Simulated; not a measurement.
# CdAg3: energies, forces and stress near the listed structure

A set of self-consistent runs on CdAg3 under further strains and shifts, swapped elements, to map its energy surface near the listed cell.

Method: DFT PBEsol, scalar-relativistic, plane waves, PAW.

## (1) The starting structure

The structure is cubic, space group Pm-3m (No. 221). Conventional cell: a = 4.159 Å, b = 4.159 Å, c = 4.159 Å, α = 90.00°, β = 90.00°, γ = 90.00°. Cd (site symmetry m-3m) is surrounded by 12 Ag at 2.94 Å. Around Ag (site symmetry 4/mmm) lie 4 Cd at 2.94 Å and 8 Ag at 2.94 Å.

Coordinates:

```cif
data_structure
_symmetry_space_group_name_H-M 'P 1'
_symmetry_Int_Tables_number 1
_cell_length_a 4.1594
_cell_length_b 4.1594
_cell_length_c 4.1594
_cell_angle_alpha 90.000
_cell_angle_beta 90.000
_cell_angle_gamma 90.000
_cell_volume 71.96
loop_
_atom_site_label
_atom_site_type_symbol
_atom_site_fract_x
_atom_site_fract_y
_atom_site_fract_z
_atom_site_occupancy
Cd1 Cd 0.00000 0.00000 0.00000 1
Ag1 Ag 0.00000 0.50000 0.50000 1
Ag2 Ag 0.50000 0.00000 0.50000 1
Ag3 Ag 0.50000 0.50000 0.00000 1
```

The structure comes from the Materials Project (structure only).

## (2) One element swapped, cell strained: Ag → Mo, first probe

What differs from the listed cell: Mo takes all sites of Ag, and lengths are scaled by 1.028 as a first guess of the size; strain xx, yy, zz, yz, xz, xy = -1.0, -1.0, -1.0, +0.0, +0.0, +0.0 %.

input.yaml

```yaml
crystal:
  lattice:
    - [4.2350053156, 0.0, 0.0]
    - [0.0, 4.2350053156, 0.0]
    - [0.0, 0.0, 4.2350053156]
  atoms:
    - { symbol: Cd, position: [0.0, 0.0, 0.0] }
    - { symbol: Mo, position: [0.0, 0.5, 0.5] }
    - { symbol: Mo, position: [0.5, 0.0, 0.5] }
    - { symbol: Mo, position: [0.5, 0.5, 0.0] }
basis:
  ecutwfc: 420
kpoints:
  mp_grid: { grid: [4, 4, 4] }
hamiltonian:
  xc: pbesol
scf:
  occupations: { method: gaussian, width: 0.1 }
output:
  forces: true
  stress: true
  eigenvalues: true
```

Run with:

```bash
dft run input.yaml --threads 1 --pin off --max-ram 1331MiB --backend cpu --events-out ev --progress --plain --runs-dir out
```

The program printed (excerpt; [...] marks lines left out):

```text
Warning: RAYON_NUM_THREADS=1 ignored (pool sized by the plan → 1); use --threads N
[...]
Pseudopotentials: kind: paw
Pseudopotential: Cd, paw, valence charge 20, recommended cutoff 420 eV (normal), Cd.paw
Pseudopotential: Mo, paw, valence charge 14, recommended cutoff 420 eV (normal), Mo.paw
Functional definition: PBEsol
[...]
Crystal: 4 atoms, lattice volume = 75.956 Å³
Basis set: ecut = 420 eV, 1503 PW (Γ), exchange–correlation on 60×60×60 points (8 copies of the dense FFT grid, shifted against one another)
Bands: 38, of which v1, the nominal top of the filled ones, is band 31 counted from 1 (30 counted from 0)
Symmetry: 48 space group operations
Space group: Pm-3m (ITA 221), of the structure as read, at distance tolerance 4.2e-5 Å
k-points: 10 of 64
[...]
SCF iter   1: F=—  HF=-22873.597062 eV  |F-HF|=—  |Δ(HF+E_count)|=         —  Δρ=9.20e-3  dr2=4.64e-2  ethr=1.77e-3  ⟨swp⟩=5.1  Hψ=1229  notcnv=0
[...]
SCF iter   6: F=-22873.584715 eV  HF=-22873.584715 eV  |F-HF|=6.90e-9  |Δ(HF+E_count)|=   4.91e-7  Δρ=9.69e-6  dr2=4.73e-8  ethr=1.61e-10  ⟨swp⟩=5.8  Hψ=1587  notcnv=0
[...]
SCF converged after 6 iterations
Free energy (F): -22873.584715 eV
[...]
E sigma→0 (E₀):  -22873.578508 eV
Entropy (-TS):   -0.012413 eV (-3.103 meV/atom)
Fermi energy:    16.384147 eV
[...]
--- Forces (eV/Å), atoms counted from 1 ---
  atom   1  Cd    -0.00000000    -0.00000000     0.00000000
  atom   2  Mo     0.00000000    -0.00000000     0.00000000
  atom   3  Mo    -0.00000000    -0.00000000    -0.00000000
  atom   4  Mo    -0.00000000    -0.00000000    -0.00000000
[...]
--- Stress (GPa, compression-positive) ---
      -26.582867      -0.000000       0.000000
        0.000000     -26.582867       0.000000
        0.000000      -0.000000     -26.582867
  P = ⅓ Tr σ = -26.5829 GPa (-265.829 kbar)
--- Band table (eV; the first three rows and the last of 10) ---
[...]
```

Run time: 3.2 s. Hardware: 1 thread of an x86-64 CPU, shared host; peak memory 0.35 GiB.

## (3) Substitution of an element, cell strained: Ag → Mo

input.yaml, as its differences from that of step 2:

```diff
@@ -13,3 +13,3 @@
 kpoints:
-  mp_grid: { grid: [4, 4, 4] }
+  mp_grid: { grid: [10, 10, 10] }
 hamiltonian:
```

Run with:

```bash
dft run input.yaml --threads 1 --pin off --max-ram 1331MiB --backend cpu --events-out ev --progress --plain --runs-dir out
```

The program printed (excerpt; [...] marks lines left out):

```text
Warning: RAYON_NUM_THREADS=1 ignored (pool sized by the plan → 1); use --threads N
[...]
[... 4 set-up lines as earlier in the session ...]
[...]
Crystal: 4 atoms, lattice volume = 75.956 Å³
Basis set: ecut = 420 eV, 1503 PW (Γ), exchange–correlation on 60×60×60 points (8 copies of the dense FFT grid, shifted against one another)
Bands: 38, of which v1, the nominal top of the filled ones, is band 31 counted from 1 (30 counted from 0)
[... 2 set-up lines as earlier in the session ...]
k-points: 56 of 1000
[...]
SCF iter   1: F=—  HF=-22873.628159 eV  |F-HF|=—  |Δ(HF+E_count)|=         —  Δρ=7.49e-3  dr2=3.87e-2  ethr=1.77e-3  ⟨swp⟩=5.1  Hψ=6731  notcnv=0
[...]
SCF iter   6: F=-22873.619180 eV  HF=-22873.619180 eV  |F-HF|=1.54e-8  |Δ(HF+E_count)|=   3.65e-7  Δρ=8.52e-6  dr2=4.08e-8  ethr=1.61e-10  ⟨swp⟩=5.9  Hψ=8638  notcnv=0
[...]
SCF converged after 6 iterations
Free energy (F): -22873.619180 eV
[...]
E sigma→0 (E₀):  -22873.613664 eV
Entropy (-TS):   -0.011032 eV (-2.758 meV/atom)
Fermi energy:    16.437137 eV
[...]
--- Forces (eV/Å), atoms counted from 1 ---
  atom   1  Cd     0.00000000    -0.00000000    -0.00000000
  atom   2  Mo     0.00000000    -0.00000000    -0.00000000
  atom   3  Mo     0.00000000    -0.00000000     0.00000000
  atom   4  Mo     0.00000000     0.00000000    -0.00000000
[...]
--- Stress (GPa, compression-positive) ---
      -26.672682       0.000000       0.000000
       -0.000000     -26.672682       0.000000
       -0.000000       0.000000     -26.672682
  P = ⅓ Tr σ = -26.6727 GPa (-266.727 kbar)
--- Band table (eV; the first three rows and the last of 56) ---
[...]
```

Run time: 11 s. Hardware: 1 thread of an x86-64 CPU, shared host; peak memory 0.44 GiB.

## (4) The same system, input altered

input.yaml, as its differences from that of step 3:

```diff
@@ -6,3 +6,3 @@
   atoms:
-    - { symbol: Cd, position: [0.0, 0.0, 0.0] }
+    - { symbol: CDx, position: [0.0, 0.0, 0.0] }
     - { symbol: Mo, position: [0.0, 0.5, 0.5] }
@@ -18,5 +18,6 @@
   occupations: { method: gaussian, width: 0.1 }
+  max_iter: 60
 output:
   forces: true
+  eigenvalues: true
   stress: true
-  eigenvalues: true
```

Run with:

```bash
dft run input.yaml --threads 1 --pin off --max-ram 1331MiB --backend cpu --events-out ev --progress --plain --runs-dir out
```

The program printed:

```text
Error: YAML parse error: error: line 7 column 17: `CDx` is not an element symbol (H … Og, case-exact)
 --> <input>:7:17
  |
5 |     - [0.0, 0.0, 4.2350053156]
6 |   atoms:
7 |     - { symbol: CDx, position: [0.0, 0.0, 0.0] }
  |                 ^ `CDx` is not an element symbol (H … Og, case-exact)
8 |     - { symbol: Mo, position: [0.0, 0.5, 0.5] }
9 |     - { symbol: Mo, position: [0.5, 0.0, 0.5] }
  |
```

Wall time 0.02 s (1 thread, shared host); peak memory 0.05 GiB.

## (5) Diagnosis

The run ended at the input check. The line that matters: «line 7 column 17: `CDx` is not an element symbol (H … Og, case-exact)»

The element symbol can't be resolved, so no basis or potential can be found for that atom.

The cure: mend the symbol.

## (6) A change within the space group

The change: strain xx, yy, zz, yz, xz, xy = -0.6, -0.6, -0.6, +0.0, +0.0, +0.0 %.

input.yaml

```yaml
crystal:
  lattice:
    - [4.1340048406, 0.0, 0.0]
    - [0.0, 4.1340048406, 0.0]
    - [0.0, 0.0, 4.1340048406]
  atoms:
    - { symbol: Cd, position: [0.0, 0.0, 0.0] }
    - { symbol: Ag, position: [0.0, 0.5, 0.5] }
    - { symbol: Ag, position: [0.5, 0.0, 0.5] }
    - { symbol: Ag, position: [0.5, 0.5, 0.0] }
basis:
  ecutwfc: 420
kpoints:
  mp_grid: { grid: [10, 10, 10] }
hamiltonian:
  xc: pbesol
scf:
  occupations: { method: gaussian, width: 0.1 }
output:
  forces: true
  stress: true
  eigenvalues: true
  write_density: true
  write_potential: true
  elf: true
  volumetric_format: npy
```

Run with:

```bash
dft run input.yaml --threads 1 --pin off --max-ram 1331MiB --backend cpu --events-out ev --progress --plain --runs-dir out
```

The program printed (excerpt; [...] marks lines left out):

```text
Warning: RAYON_NUM_THREADS=1 ignored (pool sized by the plan → 1); use --threads N
[...]
[... 2 set-up lines as earlier in the session ...]
Pseudopotential: Ag, paw, valence charge 19, recommended cutoff 420 eV (normal), Ag.paw
[... 1 set-up line as earlier in the session ...]
[...]
Crystal: 4 atoms, lattice volume = 70.650 Å³
Basis set: ecut = 420 eV, 1357 PW (Γ), exchange–correlation on 60×60×60 points (8 copies of the dense FFT grid, shifted against one another)
Bands: 47, of which v1, the nominal top of the filled ones, is band 39 counted from 1 (38 counted from 0)
[... 1 set-up line as earlier in the session ...]
Space group: Pm-3m (ITA 221), of the structure as read, at distance tolerance 4.1e-5 Å
k-points: 56 of 1000
[...]
SCF iter   1: F=—  HF=-30751.076058 eV  |F-HF|=—  |Δ(HF+E_count)|=         —  Δρ=8.67e-3  dr2=4.81e-2  ethr=1.77e-3  ⟨swp⟩=5.6  Hψ=8575  notcnv=0  defer=47
[...]
SCF iter   7: F=-30751.062579 eV  HF=-30751.062579 eV  |F-HF|=2.26e-8  |Δ(HF+E_count)|=   3.42e-7  Δρ=7.53e-6  dr2=4.44e-8  ethr=1.30e-10  ⟨swp⟩=10.5  Hψ=17432  notcnv=0
[...]
SCF converged after 7 iterations
Free energy (F): -30751.062579 eV
[...]
E sigma→0 (E₀):  -30751.060779 eV
Entropy (-TS):   -0.003601 eV (-0.900 meV/atom)
Fermi energy:    16.992335 eV
[...]
--- Forces (eV/Å), atoms counted from 1 ---
  atom   1  Cd    -0.00000000     0.00000000    -0.00000000
  atom   2  Ag     0.00000000     0.00000000     0.00000000
  atom   3  Ag     0.00000000    -0.00000000     0.00000000
  atom   4  Ag    -0.00000000    -0.00000000     0.00000000
[...]
--- Stress (GPa, compression-positive) ---
       -1.948491      -0.000000       0.000000
        0.000000      -1.948491       0.000000
        0.000000       0.000000      -1.948491
  P = ⅓ Tr σ = -1.9485 GPa (-19.485 kbar)
--- Band table (eV; the first three rows and the last of 56) ---
[...]
```

It took 18 s on 1 thread of an x86-64 CPU, shared host; peak memory 0.44 GiB.

Density in a lattice plane of the grid's cell (edges 4.13 and 4.13 Å, at 0.000 of the third edge), which holds Cd and Ag.

Ten even steps from '0' (0.09 e/Å³) to '9' (26.55 e/Å³):
```
875210000000000000001257
442100000000000000000124
211000000000000000000011
000000000000000000000000
000000000000000000000000
000000000000000000000000
000000000011111000000000
000000000123432100000000
000000001245654210000000
000000001256765210000000
000000001245654210000000
000000000123432100000000
000000000011111000000000
000000000000000000000000
000000000000000000000000
000000000000000000000000
211000000000000000000011
442100000000000000000124
875210000000000000001257
986310000000000000001368
```
Columns run along the first of these edges and rows up along the second, over one cell in 24 and 20 even steps from the bottom left corner. Atoms in the plane (fractional): Cd at (0.00, 0.00), Ag at (0.50, 0.50).

ELF in the same plane.

Ten even steps from ' ' (0.17) to '@' (0.92):
```
@@%%**==--..                          ..--==**%%
****++--::..                          ..::--++**
====--::..                              ..::--==
::::....                                  ....::
                        ..                      
                  ..::::::::::..                
                ..--==========--..              
              ..--==++******++==--..            
              ::==++**##%%##**++==::            
            ..::==++##%%%%%%##++==::..          
              ::==++**##%%##**++==::            
              ..--==++******++==--..            
                ..--==========--..              
                  ..::::::::::..                
                        ..                      
::::....                                  ....::
====--::..                              ..::--==
****++--::..                          ..::--++**
@@%%**==--..                          ..--==**%%
@@@@##++--::                          ::--++##@@
```
Columns run along the first of these edges and rows up along the second, over one cell in 24 and 20 even steps from the bottom left corner. Atoms in the plane (fractional): Cd at (0.00, 0.00), Ag at (0.50, 0.50).

Both are smooth fields of the valence electrons: close to the nuclei they are not physical.

## (7) A distortion of lower symmetry

What differs from the listed cell: strain xx, yy, zz, yz, xz, xy = -0.2, -0.2, -0.2, -2.0, -2.0, -2.0 %.

input.yaml

```yaml
crystal:
  lattice:
    - [4.1521399069, -0.0831883778, -0.0831883778]
    - [-0.0831883778, 4.1521399069, -0.0831883778]
    - [-0.0831883778, -0.0831883778, 4.1521399069]
  atoms:
    - { symbol: Cd, position: [0.0, 0.0, 0.0] }
    - { symbol: Ag, position: [0.0, 0.5, 0.5] }
    - { symbol: Ag, position: [0.5, 0.0, 0.5] }
    - { symbol: Ag, position: [0.5, 0.5, 0.0] }
basis:
  ecutwfc: 420
kpoints:
  mp_grid: { grid: [9, 9, 9] }
hamiltonian:
  xc: pbesol
scf:
  occupations: { method: gaussian, width: 0.1 }
output:
  forces: true
  stress: true
  eigenvalues: true
```

Run with:

```bash
dft run input.yaml --threads 1 --pin off --max-ram 1331MiB --backend cpu --events-out ev --progress --plain --runs-dir out
```

The program printed (excerpt; [...] marks lines left out):

```text
Warning: RAYON_NUM_THREADS=1 ignored (pool sized by the plan → 1); use --threads N
[...]
[... 4 set-up lines as earlier in the session ...]
[...]
Crystal: 4 atoms, lattice volume = 71.497 Å³
Basis set: ecut = 420 eV, 1369 PW (Γ), exchange–correlation on 60×60×60 points (8 copies of the dense FFT grid, shifted against one another)
Bands: 47, of which v1, the nominal top of the filled ones, is band 39 counted from 1 (38 counted from 0)
Symmetry: 12 space group operations
Space group: R-3m (ITA 166), of the structure as read, at distance tolerance 4.2e-5 Å
k-points: 85 of 729
[...]
SCF iter   1: F=—  HF=-30751.010346 eV  |F-HF|=—  |Δ(HF+E_count)|=         —  Δρ=8.97e-3  dr2=5.32e-2  ethr=1.77e-3  ⟨swp⟩=5.6  Hψ=12917  notcnv=0  defer=84
[...]
SCF iter   7: F=-30750.995657 eV  HF=-30750.995657 eV  |F-HF|=1.99e-8  |Δ(HF+E_count)|=   1.36e-7  Δρ=5.38e-6  dr2=3.19e-8  ethr=1.30e-10  ⟨swp⟩=8.8  Hψ=16357  notcnv=0
[...]
SCF converged after 7 iterations
Free energy (F): -30750.995657 eV
[...]
E sigma→0 (E₀):  -30750.991943 eV
Entropy (-TS):   -0.007428 eV (-1.857 meV/atom)
Fermi energy:    16.761523 eV
[...]
--- Forces (eV/Å), atoms counted from 1 ---
  atom   1  Cd    -0.00000000     0.00000000    -0.00000000
  atom   2  Ag     0.00000000     0.00000000     0.00000000
  atom   3  Ag     0.00000000    -0.00000000     0.00000000
  atom   4  Ag     0.00000000    -0.00000000     0.00000000
[...]
--- Stress (GPa, compression-positive) ---
       -2.778857       1.473556       1.473556
        1.473556      -2.778857       1.473556
        1.473556       1.473556      -2.778857
  P = ⅓ Tr σ = -2.7789 GPa (-27.789 kbar)
--- Band table (eV; the first three rows and the last of 85) ---
[...]
```

Run time: 23 s. Hardware: 1 thread of an x86-64 CPU, shared host; peak memory 0.49 GiB.

## (8) All points side by side

| step | case | energy (meV/atom) | pressure (GPa) | largest force (eV/Å) | gap on the mesh (eV) |
| --- | --- | --- | --- | --- | --- |
| 3 | substitution of an element, cell strained: Ag → Mo | n/a | -26.7 | 0.00 | 0.00 |
| 6 | a change within the space group | +0.0 | -1.9 | 0.00 | 0.00 |
| 7 | a distortion of lower symmetry | +17.2* | -2.8 | 0.00 | 0.00 |

Energies are counted from step 6, with the smearing taken to zero; a star marks another k mesh, which can shift energies by itself, so starred rows don't rank against the others. Other atoms or functionals have another zero of energy (n/a). A gap of 0.00 means none on the mesh at this level.

In words: The distorted cells of the listed formula and level show no gap on the mesh.
